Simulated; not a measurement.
# Ge: from a guess to a relaxed structure, part 3 of 3

Aim: relax a trial structure of Ge and see where it ends.

DFT PBE, scalar-relativistic, plane waves, PAW. The steps go on from the part before.

## 4. A further run, with the input changed

The input, input.yaml:

```yaml
crystal:
  lattice:
    - [5.0813980411, 0.0, 0.0]
    - [0.0, 5.0813980411, 0.0]
    - [0.0, 0.0, 3.0078994203]
  atoms:
    - { symbol: Ge, position: [0.749514528, 0.749514528, 0.0] }
    - { symbol: Ge, position: [0.250485472, 0.250485472, 0.0] }
    - { symbol: Ge, position: [0.750485472, 0.249514528, 0.5] }
    - { symbol: Ge, position: [0.249514528, 0.750485472, 0.5] }
basis:
  ecutwfc: 420
kpoints:
  mp_grid: { grid: [1, 1, 1] }
hamiltonian:
  xc: pbe
scf:
  occupations: { method: gaussian, width: 0.1 }
  max_iter: 75
output:
  forces: true
  eigenvalues: true
  stress: true
```

On the command line:

```console
$ dft run input.yaml --threads 1 --pin off --max-ram 2560MiB --backend cpu --events-out ev --progress --plain --runs-dir out
```

What it wrote, cut to the lines that bear on the results:

```text
Warning: RAYON_NUM_THREADS=1 ignored (pool sized by the plan → 1); use --threads N
[...]
Pseudopotentials: kind: paw
Pseudopotential: Ge, paw, valence charge 14, recommended cutoff 420 eV (normal), Ge.paw
Functional definition: PBE
[...]
Crystal: 4 atoms, lattice volume = 77.666 Å³
Basis set: ecut = 420 eV, 1507 PW (Γ), exchange–correlation on 72×72×48 points (8 copies of the dense FFT grid, shifted against one another)
[...]
Fermi energy:    11.183924 eV
[...]
--- Forces (eV/Å), atoms counted from 1 ---
  atom   1  Ge     0.01149613     0.01149613     0.00000000
  atom   2  Ge    -0.01149613    -0.01149613     0.00000000
  atom   3  Ge    -0.01149613     0.01149613     0.00000000
  atom   4  Ge     0.01149613    -0.01149613     0.00000000
[...]
--- Stress (GPa, compression-positive) ---
       55.149613       0.000000       0.000000
        0.000000      55.149613       0.000000
        0.000000       0.000000    -157.700287
  P = ⅓ Tr σ = -15.8004 GPa (-158.004 kbar)
--- Band table (eV) ---
[...]
```

Run time: 0.46 s. Hardware: 1 thread of Arm Neoverse V2, shared host; peak memory 0.26 GiB.

## 5. Can this result be trusted?

The program finished normally. It gives a pressure of -16 GPa, far from the sound run.

In the input, kpoints.mp_grid.grid is [1, 1, 1]. The zone is sampled at a single point, which suits only large cells or molecules.

To undo it: set kpoints.mp_grid.grid to [10, 10, 14].

| run | ending | energy change | pressure (GPa) | gap (eV) | force (eV/Å) | cycles | time |
| --- | --- | --- | --- | --- | --- | --- | --- |
| step 3 | converged | 0 | 0.0 | 0.00 | 0.00 | - | 2.7 min |
| altered | converged | -2.63 eV/atom | -15.8 | 4.22 | 0.02 | 7 | 0.46 s |

Changing the k-point mesh moves the energy by -2.63 eV/atom, and the pressure goes from 0.0 to -15.8 GPa and a gap of 4.22 eV opens on the mesh. Sampling errors of the energy have no fixed sign. A gap read on a mesh depends on which points the mesh holds, and a coarse mesh shifts the density too.

## 6. Results

The summary covers parts 1 to 3. Changes of volume or cell count from the first structure of part 1.

| quantity | value |
| --- | --- |
| symmetry at the end (tolerance 0.05 Å) | space group I4/mmm (No. 139) |
| conventional cell | a = 3.593 Å, b = 3.593 Å, c = 3.008 Å, α = 90.00°, β = 90.00°, γ = 90.00° |
| volume | 19.42 Å³/atom |
| energy over the standard state | +0.32 eV/atom |
| gap on the mesh | none (metal) |

What this shows: The symmetry goes from space group P4_2/mnm (No. 136) to space group I4/mmm (No. 139) (read at 0.05 Å; 0.001 Å gives P4_2/mnm (No. 136)), and the volume per atom shrinks by 5.1 % from the first guess. It lies above the element's standard state, so it is metastable at best. No finished test with a distortion of lower symmetry is shown, so the end may be a saddle point.
